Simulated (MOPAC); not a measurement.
# PM6-D3H4 run of C7H9N (benzylamine)

Aim: a structure relaxation of C7H9N (benzylamine). 

The calculation is run with MOPAC 23.2.5.

6 further runs of the same task are left out: 6 set aside as unsound or not needed.

**Experimental background.**

CRC Handbook of Chemistry and Physics quotes, for the gas at 298.15 K: heat of formation 22.6 kcal/mol.

The results are compared with them further down.

**1. The molecule**

C7H9N has 17 atoms, charge 0, and is taken as a singlet. As SMILES, `NCc1ccccc1`. All atoms were displaced at random from a relaxed shape. The run starts from this shape.

Some bond lengths: N1–C2 1.476 Å, C2–C3 1.485 Å, C3–C4 1.377 Å, C4–C5 1.388 Å, C5–C6 1.397 Å, C6–C7 1.383 Å, C3–C8 1.398 Å, C7–C8 1.359 Å, N1–H9 1.023 Å, N1–H10 1.025 Å, C2–H11 1.085 Å, C2–H12 1.116 Å, C4–H13 1.078 Å, C5–H14 1.058 Å, C6–H15 1.087 Å, C7–H16 1.092 Å. Some angles: N1–C2–C3 112.5°, C2–C3–C4 120.0°, C2–C3–C8 121.5°, C4–C3–C8 118.5°, C3–C4–C5 121.6°, C4–C5–C6 118.4°, C5–C6–C7 120.1°, C6–C7–C8 120.4°, C3–C8–C7 120.9°, N1–C2–H11 105.5°.

**2. A structure relaxation at PM6-D3H4**

File calc.mop:

```
PM6-D3H4 EF BONDS CYCLES=300 GRADIENTS GNORM=0.02 DISP THREADS=1 AUX(PRECISION=6)
PM6-D3H4 optimise

N      2.635516     0.080320     0.552498
C      1.654981    -0.962192     0.190183
C      0.288051    -0.414368    -0.000769
C     -0.100784     0.049105    -1.237786
C     -1.356631     0.603842    -1.445251
C     -2.221489     0.720346    -0.353828
C     -1.838892     0.245922     0.888119
C     -0.615775    -0.319291     1.062005
H      2.329474     0.547929     1.409404
H      2.688329     0.793225    -0.181541
H      2.047431    -1.430020    -0.706669
H      1.688639    -1.712609     1.015370
H      0.561684    -0.012757    -2.086543
H     -1.657386     0.977692    -2.388197
H     -3.206378     1.160288    -0.489622
H     -2.532631     0.315040     1.728411
H     -0.304008    -0.667488     2.040276
```

The run is started by

```bash
mopac calc.mop
```

calc.out:

```text
MOPAC v23.2.5
PM6-D3H4 CALCULATION RESULTS

 *  PM6-D3H4   - CORRECT DISPERSION AND HYDROGEN BOND TERMS USING THE D3H4 METHOD
 *  EF         - USE EF ROUTINE FOR MINIMUM SEARCH
 *  THREADS=1  - MULTI-THREADING NOT USED
 *  CYCLES=    - DO A MAXIMUM OF 300 STEPS
 *  GNORM      - EXIT WHEN GRADIENT NORM DROPS BELOW 0.020
 *  AUX        - OUTPUT AUXILIARY INFORMATION
 *  GRADIENTS  - ALL GRADIENTS TO BE PRINTED
 *  DISP       - PRINT DISPERSION AND HYDROGEN BOND ENERGIES
 *  BONDS      - FINAL BOND-ORDER MATRIX TO BE PRINTED
PM6-D3H4 EF BONDS CYCLES=300 GRADIENTS GNORM=0.02 DISP THREADS=1 AUX(PRECISION=6)
 PM6-D3H4 optimise

   ATOM   CHEMICAL          X               Y               Z
  NUMBER   SYMBOL      (ANGSTROMS)     (ANGSTROMS)     (ANGSTROMS)

     1       N          2.63551600  *   0.08032000  *   0.55249800  *
     2       C          1.65498100  *  -0.96219200  *   0.19018300  *
     3       C          0.28805100  *  -0.41436800  *  -0.00076900  *
     4       C         -0.10078400  *   0.04910500  *  -1.23778600  *
     5       C         -1.35663100  *   0.60384200  *  -1.44525100  *
     6       C         -2.22148900  *   0.72034600  *  -0.35382800  *
[... 9 lines of this table left out ...]
    16       H         -2.53263100  *   0.31504000  *   1.72841100  *
    17       H         -0.30400800  *  -0.66748800  *   2.04027600  *

          CARTESIAN COORDINATES

    NO.       ATOM           X           Y           Z

     1         N          2.6355      0.0803      0.5525
     2         C          1.6550     -0.9622      0.1902
     3         C          0.2881     -0.4144     -0.0008
     4         C         -0.1008      0.0491     -1.2378
     5         C         -1.3566      0.6038     -1.4453
     6         C         -2.2215      0.7203     -0.3538
[... 9 lines of this table left out ...]
    16         H         -2.5326      0.3150      1.7284
    17         H         -0.3040     -0.6675      2.0403

           Empirical Formula: C7 H9 N  =    17 atoms

      MOLECULAR POINT GROUP   :   Cs

      RHF CALCULATION, NO. OF DOUBLY OCCUPIED LEVELS = 21

          Geometry optimization using EF

          DIAGONAL MATRIX USED AS START HESSIAN

 CYCLE:     1 TIME:   0.016 TIME LEFT:  2.00D  GRAD.:    91.304 HEAT:  28.06549
 CYCLE:     2 TIME:   0.008 TIME LEFT:  2.00D  GRAD.:   123.744 HEAT:  27.79495
 CYCLE:     3 TIME:   0.008 TIME LEFT:  2.00D  GRAD.:   108.371 HEAT:  26.97358
 CYCLE:     4 TIME:   0.008 TIME LEFT:  2.00D  GRAD.:    41.710 HEAT:  24.84307
 CYCLE:     5 TIME:   0.008 TIME LEFT:  2.00D  GRAD.:    24.957 HEAT:  24.46723
 CYCLE:     6 TIME:   0.008 TIME LEFT:  2.00D  GRAD.:    16.565 HEAT:  24.34527
 CYCLE:     7 TIME:   0.008 TIME LEFT:  2.00D  GRAD.:    17.744 HEAT:  24.31915
 CYCLE:     8 TIME:   0.008 TIME LEFT:  2.00D  GRAD.:     8.937 HEAT:  24.25520
 CYCLE:     9 TIME:   0.008 TIME LEFT:  2.00D  GRAD.:     5.746 HEAT:  24.23691
 CYCLE:    10 TIME:   0.008 TIME LEFT:  2.00D  GRAD.:     4.491 HEAT:  24.22559
 CYCLE:    11 TIME:   0.008 TIME LEFT:  2.00D  GRAD.:     6.122 HEAT:  24.21983
 CYCLE:    12 TIME:   0.008 TIME LEFT:  2.00D  GRAD.:     3.383 HEAT:  24.21087
 CYCLE:    13 TIME:   0.008 TIME LEFT:  2.00D  GRAD.:     3.895 HEAT:  24.20799
 CYCLE:    14 TIME:   0.000 TIME LEFT:  2.00D  GRAD.:     3.950 HEAT:  24.20339
 CYCLE:    15 TIME:   0.008 TIME LEFT:  2.00D  GRAD.:     3.307 HEAT:  24.19779
 CYCLE:    16 TIME:   0.008 TIME LEFT:  2.00D  GRAD.:     2.670 HEAT:  24.19094
 CYCLE:    17 TIME:   0.008 TIME LEFT:  2.00D  GRAD.:     3.168 HEAT:  24.18095
 CYCLE:    18 TIME:   0.008 TIME LEFT:  2.00D  GRAD.:     3.090 HEAT:  24.17230
 CYCLE:    19 TIME:   0.008 TIME LEFT:  2.00D  GRAD.:     3.195 HEAT:  24.16790
 CYCLE:    20 TIME:   0.000 TIME LEFT:  2.00D  GRAD.:     2.828 HEAT:  24.16331
 CYCLE:    21 TIME:   0.008 TIME LEFT:  2.00D  GRAD.:     1.830 HEAT:  24.15865
 CYCLE:    22 TIME:   0.008 TIME LEFT:  2.00D  GRAD.:     2.044 HEAT:  24.15536
 CYCLE:    23 TIME:   0.000 TIME LEFT:  2.00D  GRAD.:     1.540 HEAT:  24.14996
 CYCLE:    24 TIME:   0.008 TIME LEFT:  2.00D  GRAD.:     1.874 HEAT:  24.14644
 CYCLE:    25 TIME:   0.008 TIME LEFT:  2.00D  GRAD.:     1.839 HEAT:  24.14460
 CYCLE:    26 TIME:   0.000 TIME LEFT:  2.00D  GRAD.:     1.618 HEAT:  24.14177
 CYCLE:    27 TIME:   0.008 TIME LEFT:  2.00D  GRAD.:     1.238 HEAT:  24.13713
 CYCLE:    28 TIME:   0.008 TIME LEFT:  2.00D  GRAD.:     1.314 HEAT:  24.13478
 CYCLE:    29 TIME:   0.000 TIME LEFT:  2.00D  GRAD.:     1.378 HEAT:  24.13231
 CYCLE:    30 TIME:   0.008 TIME LEFT:  2.00D  GRAD.:     1.096 HEAT:  24.13008
 CYCLE:    31 TIME:   0.008 TIME LEFT:  2.00D  GRAD.:     1.094 HEAT:  24.12763
 CYCLE:    32 TIME:   0.008 TIME LEFT:  2.00D  GRAD.:     0.829 HEAT:  24.12641
 CYCLE:    33 TIME:   0.000 TIME LEFT:  2.00D  GRAD.:     0.757 HEAT:  24.12520
 CYCLE:    34 TIME:   0.008 TIME LEFT:  2.00D  GRAD.:     0.808 HEAT:  24.12331
 CYCLE:    35 TIME:   0.008 TIME LEFT:  2.00D  GRAD.:     0.568 HEAT:  24.12266
 CYCLE:    36 TIME:   0.000 TIME LEFT:  2.00D  GRAD.:     0.390 HEAT:  24.12208
 CYCLE:    37 TIME:   0.008 TIME LEFT:  2.00D  GRAD.:     0.386 HEAT:  24.12181
 CYCLE:    38 TIME:   0.008 TIME LEFT:  2.00D  GRAD.:     0.304 HEAT:  24.12152
 CYCLE:    39 TIME:   0.000 TIME LEFT:  2.00D  GRAD.:     0.173 HEAT:  24.12140
 CYCLE:    40 TIME:   0.008 TIME LEFT:  2.00D  GRAD.:     0.104 HEAT:  24.12135
 CYCLE:    41 TIME:   0.008 TIME LEFT:  2.00D  GRAD.:     0.087 HEAT:  24.12133
 CYCLE:    42 TIME:   0.008 TIME LEFT:  2.00D  GRAD.:     0.065 HEAT:  24.12131
 CYCLE:    43 TIME:   0.000 TIME LEFT:  2.00D  GRAD.:     0.046 HEAT:  24.12131
 CYCLE:    44 TIME:   0.008 TIME LEFT:  2.00D  GRAD.:     0.028 HEAT:  24.12131
 CYCLE:    45 TIME:   0.008 TIME LEFT:  2.00D  GRAD.:     0.022 HEAT:  24.12131
 CYCLE:    46 TIME:   0.000 TIME LEFT:  2.00D  GRAD.:     0.019 HEAT:  24.12131

     GRADIENT =  0.01867 IS LESS THAN CUTOFF =  0.02000

 -------------------------------------------------------------------------------
 PM6-D3H4 EF BONDS CYCLES=300 GRADIENTS GNORM=0.02 DISP THREADS=1 AUX(PRECISION=6)
 PM6-D3H4 optimise

     GEOMETRY OPTIMISED USING EIGENVECTOR FOLLOWING (EF).
     SCF FIELD WAS ACHIEVED

                              PM6-D3H4 CALCULATION

          FINAL HEAT OF FORMATION =         24.12131 KCAL/MOL =     100.92355 KJ/MOL

          TOTAL ENERGY            =     -26721.90226 KCAL/MOL = ELECTRONIC ENERGY + CORE-CORE REPULSION
          ENERGY OF ATOMS         =      26743.15409 KCAL/MOL
                              SUM =         21.25183 KCAL/MOL
          DISPERSION ENERGY       =         -2.06462 KCAL/MOL
          H - H CORRECTION ENERGY =          4.93410 KCAL/MOL
                              SUM =         24.12131 KCAL/MOL = FINAL HEAT OF FORMATION

          TOTAL ENERGY            =      -1158.77136 EV
          ELECTRONIC ENERGY       =      -5465.22512 EV
          CORE-CORE REPULSION     =       4306.45377 EV
          COSMO AREA              =        153.31 SQUARE ANGSTROMS
          COSMO VOLUME            =        148.01 CUBIC ANGSTROMS

          GRADIENT NORM           =          0.01867          =       0.00453 PER ATOM
          IONIZATION POTENTIAL    =          9.319404 EV
          HOMO LUMO ENERGIES (EV) =         -9.319  0.174
          NO. OF FILLED LEVELS    =         21
          MOLECULAR WEIGHT        =        107.1548         POINT GROUP:  Cs

          MOLECULAR DIMENSIONS (Angstroms)

            Atom       Atom       Distance
            H    15    N     1     6.13274
            H    14    H    17     4.34805
            H     9    H    11     2.58906

          SCF CALCULATIONS        =         55

          WALL-CLOCK TIME         =      0.312 SECONDS
          COMPUTATION TIME        =      0.249 SECONDS

       FINAL  POINT  AND  DERIVATIVES

   PARAMETER     ATOM    TYPE            VALUE        GRADIENT
      1          1  N    CARTESIAN X     2.685476      0.001440  KCAL/ANGSTROM
      2          1  N    CARTESIAN Y     0.066968     -0.003533  KCAL/ANGSTROM
      3          1  N    CARTESIAN Z     0.571637     -0.006405  KCAL/ANGSTROM
      4          2  C    CARTESIAN X     1.677914      0.001492  KCAL/ANGSTROM
      5          2  C    CARTESIAN Y    -0.963368     -0.002870  KCAL/ANGSTROM
      6          2  C    CARTESIAN Z     0.199285     -0.003857  KCAL/ANGSTROM
      7          3  C    CARTESIAN X     0.289832      0.000478  KCAL/ANGSTROM
      8          3  C    CARTESIAN Y    -0.393744     -0.002115  KCAL/ANGSTROM
      9          3  C    CARTESIAN Z    -0.002386     -0.000279  KCAL/ANGSTROM
     10          4  C    CARTESIAN X    -0.106631      0.000417  KCAL/ANGSTROM
     11          4  C    CARTESIAN Y     0.067215     -0.003655  KCAL/ANGSTROM
     12          4  C    CARTESIAN Z    -1.265818     -0.000117  KCAL/ANGSTROM
     13          5  C    CARTESIAN X    -1.380529      0.000414  KCAL/ANGSTROM
     14          5  C    CARTESIAN Y     0.613110     -0.001807  KCAL/ANGSTROM
     15          5  C    CARTESIAN Z    -1.445787      0.003395  KCAL/ANGSTROM
     16          6  C    CARTESIAN X    -2.265085     -0.000197  KCAL/ANGSTROM
     17          6  C    CARTESIAN Y     0.703969      0.003169  KCAL/ANGSTROM
     18          6  C    CARTESIAN Z    -0.366459      0.003379  KCAL/ANGSTROM
     19          7  C    CARTESIAN X    -1.871559      0.000951  KCAL/ANGSTROM
     20          7  C    CARTESIAN Y     0.246734      0.004805  KCAL/ANGSTROM
     21          7  C    CARTESIAN Z     0.895213      0.003970  KCAL/ANGSTROM
     22          8  C    CARTESIAN X    -0.598479      0.001010  KCAL/ANGSTROM
     23          8  C    CARTESIAN Y    -0.299953      0.001914  KCAL/ANGSTROM
     24          8  C    CARTESIAN Z     1.078393      0.001245  KCAL/ANGSTROM
     25          9  H    CARTESIAN X     2.417011      0.001291  KCAL/ANGSTROM
     26          9  H    CARTESIAN Y     0.518359     -0.005259  KCAL/ANGSTROM
     27          9  H    CARTESIAN Z     1.455132     -0.001700  KCAL/ANGSTROM
     28         10  H    CARTESIAN X     2.759263     -0.002034  KCAL/ANGSTROM
     29         10  H    CARTESIAN Y     0.771858      0.002204  KCAL/ANGSTROM
     30         10  H    CARTESIAN Z    -0.172726      0.000544  KCAL/ANGSTROM
     31         11  H    CARTESIAN X     2.031953     -0.000468  KCAL/ANGSTROM
     32         11  H    CARTESIAN Y    -1.462782      0.004911  KCAL/ANGSTROM
     33         11  H    CARTESIAN Z    -0.742069     -0.002243  KCAL/ANGSTROM
     34         12  H    CARTESIAN X     1.664508     -0.000322  KCAL/ANGSTROM
     35         12  H    CARTESIAN Y    -1.737644     -0.003017  KCAL/ANGSTROM
     36         12  H    CARTESIAN Z     1.012432     -0.003093  KCAL/ANGSTROM
     37         13  H    CARTESIAN X     0.576846     -0.003439  KCAL/ANGSTROM
     38         13  H    CARTESIAN Y    -0.000440     -0.001557  KCAL/ANGSTROM
     39         13  H    CARTESIAN Z    -2.110435     -0.001434  KCAL/ANGSTROM
     40         14  H    CARTESIAN X    -1.684811     -0.001128  KCAL/ANGSTROM
     41         14  H    CARTESIAN Y     0.967524      0.000160  KCAL/ANGSTROM
     42         14  H    CARTESIAN Z    -2.429815      0.002058  KCAL/ANGSTROM
     43         15  H    CARTESIAN X    -3.257444     -0.003327  KCAL/ANGSTROM
     44         15  H    CARTESIAN Y     1.128196      0.000761  KCAL/ANGSTROM
     45         15  H    CARTESIAN Z    -0.508161      0.001709  KCAL/ANGSTROM
     46         16  H    CARTESIAN X    -2.558944      0.000773  KCAL/ANGSTROM
     47         16  H    CARTESIAN Y     0.315546      0.004631  KCAL/ANGSTROM
     48         16  H    CARTESIAN Z     1.737403      0.003188  KCAL/ANGSTROM
     49         17  H    CARTESIAN X    -0.298543      0.002649  KCAL/ANGSTROM
     50         17  H    CARTESIAN Y    -0.654216      0.001257  KCAL/ANGSTROM
     51         17  H    CARTESIAN Z     2.063104     -0.000358  KCAL/ANGSTROM

   ATOM   CHEMICAL          X               Y               Z
  NUMBER   SYMBOL      (ANGSTROMS)     (ANGSTROMS)     (ANGSTROMS)

     1       N          2.68547559  *   0.06696784  *   0.57163663  *
     2       C          1.67791360  *  -0.96336770  *   0.19928550  *
     3       C          0.28983236  *  -0.39374422  *  -0.00238620  *
     4       C         -0.10663057  *   0.06721494  *  -1.26581803  *
     5       C         -1.38052884  *   0.61311039  *  -1.44578656  *
     6       C         -2.26508481  *   0.70396871  *  -0.36645936  *
[... 9 lines of this table left out ...]
    16       H         -2.55894365  *   0.31554555  *   1.73740284  *
    17       H         -0.29854296  *  -0.65421638  *   2.06310416  *

                             CARTESIAN COORDINATES

   1    N        2.685475586     0.066967837     0.571636628
   2    C        1.677913605    -0.963367703     0.199285498
   3    C        0.289832358    -0.393744219    -0.002386201
   4    C       -0.106630572     0.067214940    -1.265818027
   5    C       -1.380528836     0.613110391    -1.445786556
   6    C       -2.265084806     0.703968709    -0.366459364
[... 9 lines of this table left out ...]
  16    H       -2.558943647     0.315545549     1.737402838
  17    H       -0.298542960    -0.654216381     2.063104159

           Empirical Formula: C7 H9 N  =    17 atoms

      MOLECULAR POINT GROUP   :   Cs

                  EIGENVALUES
 -30.95841 -29.72350 -26.26476 -26.05839 -23.19569 -21.52432 -20.49117 -17.51410
 -17.16846 -15.82272 -15.26365 -14.95430 -14.35384 -14.25783 -13.08523 -12.68944
 -12.33592 -11.91812  -9.87436  -9.82147  -9.31940   0.17444   0.21381   2.48085
   3.42573   3.74090   4.25803   4.65834   4.81720   5.08718   5.10133   5.41773
   5.42179   5.59552   5.69764   5.94096   6.07300   6.13558   6.13793   6.28689
   6.94462

              NET ATOMIC CHARGES AND DIPOLE CONTRIBUTIONS

  ATOM NO.   TYPE          CHARGE      No. of ELECS.   s-Pop       p-Pop
    1          N          -0.513716        5.5137     1.60392     3.90980
    2          C          -0.166467        4.1665     1.09507     3.07140
    3          C          -0.015097        4.0151     1.10444     2.91066
    4          C          -0.182295        4.1823     1.10841     3.07389
    5          C          -0.123381        4.1234     1.10578     3.01761
    6          C          -0.161117        4.1611     1.10626     3.05486
[... 9 lines of this table left out ...]
   16          H           0.144065        0.8559     0.85593
   17          H           0.149742        0.8503     0.85026
 DIPOLE           X         Y         Z       TOTAL
 POINT-CHG.    -0.704    -0.029    -0.153     0.721
 HYBRID        -0.862     0.742    -0.066     1.140
 SUM           -1.567     0.714    -0.219     1.735

          ATOMIC ORBITAL ELECTRON POPULATIONS

     Atom    s        px        py        pz
    1  N   1.60392   1.48601   1.25027   1.17353
    2  C   1.09507   0.91908   1.00657   1.14575
    3  C   1.10444   0.96914   0.97680   0.96471
    4  C   1.10841   1.02158   1.01643   1.03588
    5  C   1.10578   0.98030   0.99219   1.04511
    6  C   1.10626   1.05403   1.01921   0.98162
    7  C   1.10578   1.00782   0.98323   1.02655
    8  C   1.10840   0.99361   1.02580   1.05443
    9  H   0.78635
   10  H   0.78637
   11  H   0.84717
   12  H   0.84713
   13  H   0.85027
   14  H   0.85594
   15  H   0.85289
   16  H   0.85593
   17  H   0.85026

          BONDING CONTRIBUTION OF EACH M.O.

  1.5938  1.8589  1.8232  1.9049  1.8946  1.9374  1.9497  1.9792  1.9449  1.9334
  2.0375  2.0409  2.0246  1.9354  2.0006  1.9842  1.9444  2.0405  1.5051  1.9898
  1.1457 -1.9992 -2.0085 -2.0042 -1.9415 -2.0243 -1.9274 -1.9910 -1.9476 -2.0114
 -1.9958 -2.0016 -1.9652 -1.9255 -1.9477 -1.9671 -1.9701 -1.9949 -1.9626 -1.9733
 -1.9097

            (VALENCIES)   BOND ORDERS

     1  N     (2.923)     2  C 0.999     9  H 0.940    10  H 0.940     3  C 0.021

     2  C     (3.938)     1  N 0.999     3  C 0.985    11  H 0.961    12  H 0.961

     3  C     (3.984)     4  C 1.424     8  C 1.423     2  C 0.985     6  C 0.112     1  N 0.021

[... 25 lines of this table left out ...]

    17  H     (0.978)     8  C 0.963

 *                    *
 * JOB ENDED NORMALLY *
 *                    *

 TOTAL JOB TIME:             0.31 SECONDS

 == MOPAC DONE ==
```

Wall time 0.34 s (1 thread of Arm Neoverse N1, shared host).

The path in brief:

```
step  energy from the first frame kept (eV)  largest force (eV/Å)
   0                                 0.0000                1.9703
   2                                -0.0474                2.1356
   4                                -0.1560                0.5442
   6                                -0.1625                0.4331
   8                                -0.1660                0.1403
  10                                -0.1668                0.1266
  12                                -0.1673                0.0983
  14                                -0.1677                0.0710
  16                                -0.1684                0.0623
  18                                -0.1690                0.0441
  20                                -0.1694                0.0305
  22                                -0.1698                0.0319
  24                                -0.1700                0.0311
  26                                -0.1704                0.0256
  28                                -0.1706                0.0246
  30                                -0.1708                0.0208
  32                                -0.1709                0.0155
  34                                -0.1710                0.0096
  36                                -0.1710                0.0076
  38                                -0.1710                0.0032
  40                                -0.1710                0.0013
  42                                -0.1710                0.0008
  44                                -0.1710                0.0004
  45                                -0.1710                0.0003
```

After the run. Some bond lengths: N1–C2 1.488 Å, C2–C3 1.514 Å, C3–C4 1.402 Å, C4–C5 1.398 Å, C5–C6 1.398 Å, C6–C7 1.398 Å, C3–C8 1.402 Å, C7–C8 1.398 Å, N1–H9 1.028 Å, N1–H10 1.028 Å, C2–H11 1.123 Å, C2–H12 1.123 Å, C4–H13 1.089 Å, C5–H14 1.089 Å, C6–H15 1.088 Å, C7–H16 1.089 Å. Some angles: N1–C2–C3 113.2°, C2–C3–C4 120.2°, C2–C3–C8 120.2°, C4–C3–C8 119.6°, C3–C4–C5 120.1°, C4–C5–C6 120.2°, C5–C6–C7 119.8°, C6–C7–C8 120.2°, C3–C8–C7 120.1°, N1–C2–H11 107.7°.

**3. Results**

At PM6-D3H4:

```
               quantity          value
total energy at the end   -42.58406 Eh
          dipole moment         1.74 D
            HOMO energy       -9.32 eV
            LUMO energy        0.17 eV
          HOMO–LUMO gap        9.49 eV
      dispersion energy   -8.64 kJ/mol
      heat of formation  24.1 kcal/mol
```

What this shows: At the final geometry: Some bond lengths: N1–C2 1.488 Å, C2–C3 1.514 Å, C3–C4 1.402 Å, C4–C5 1.398 Å, C5–C6 1.398 Å, C6–C7 1.398 Å, C3–C8 1.402 Å, C7–C8 1.398 Å, N1–H9 1.028 Å, N1–H10 1.028 Å, C2–H11 1.123 Å, C2–H12 1.123 Å, C4–H13 1.089 Å, C5–H14 1.089 Å, C6–H15 1.088 Å, C7–H16 1.089 Å. Some angles: N1–C2–C3 113.2°, C2–C3–C4 120.2°, C2–C3–C8 120.2°, C4–C3–C8 119.6°, C3–C4–C5 120.1°, C4–C5–C6 120.2°, C5–C6–C7 119.8°, C6–C7–C8 120.2°, C3–C8–C7 120.1°, N1–C2–H11 107.7°. The optimisation took 45 steps and changed the energy by -0.171 eV. The measured heat of formation at 298 K is 22.6 kcal/mol (CRC Handbook of Chemistry and Physics); the method is off by +1.6 kcal/mol.
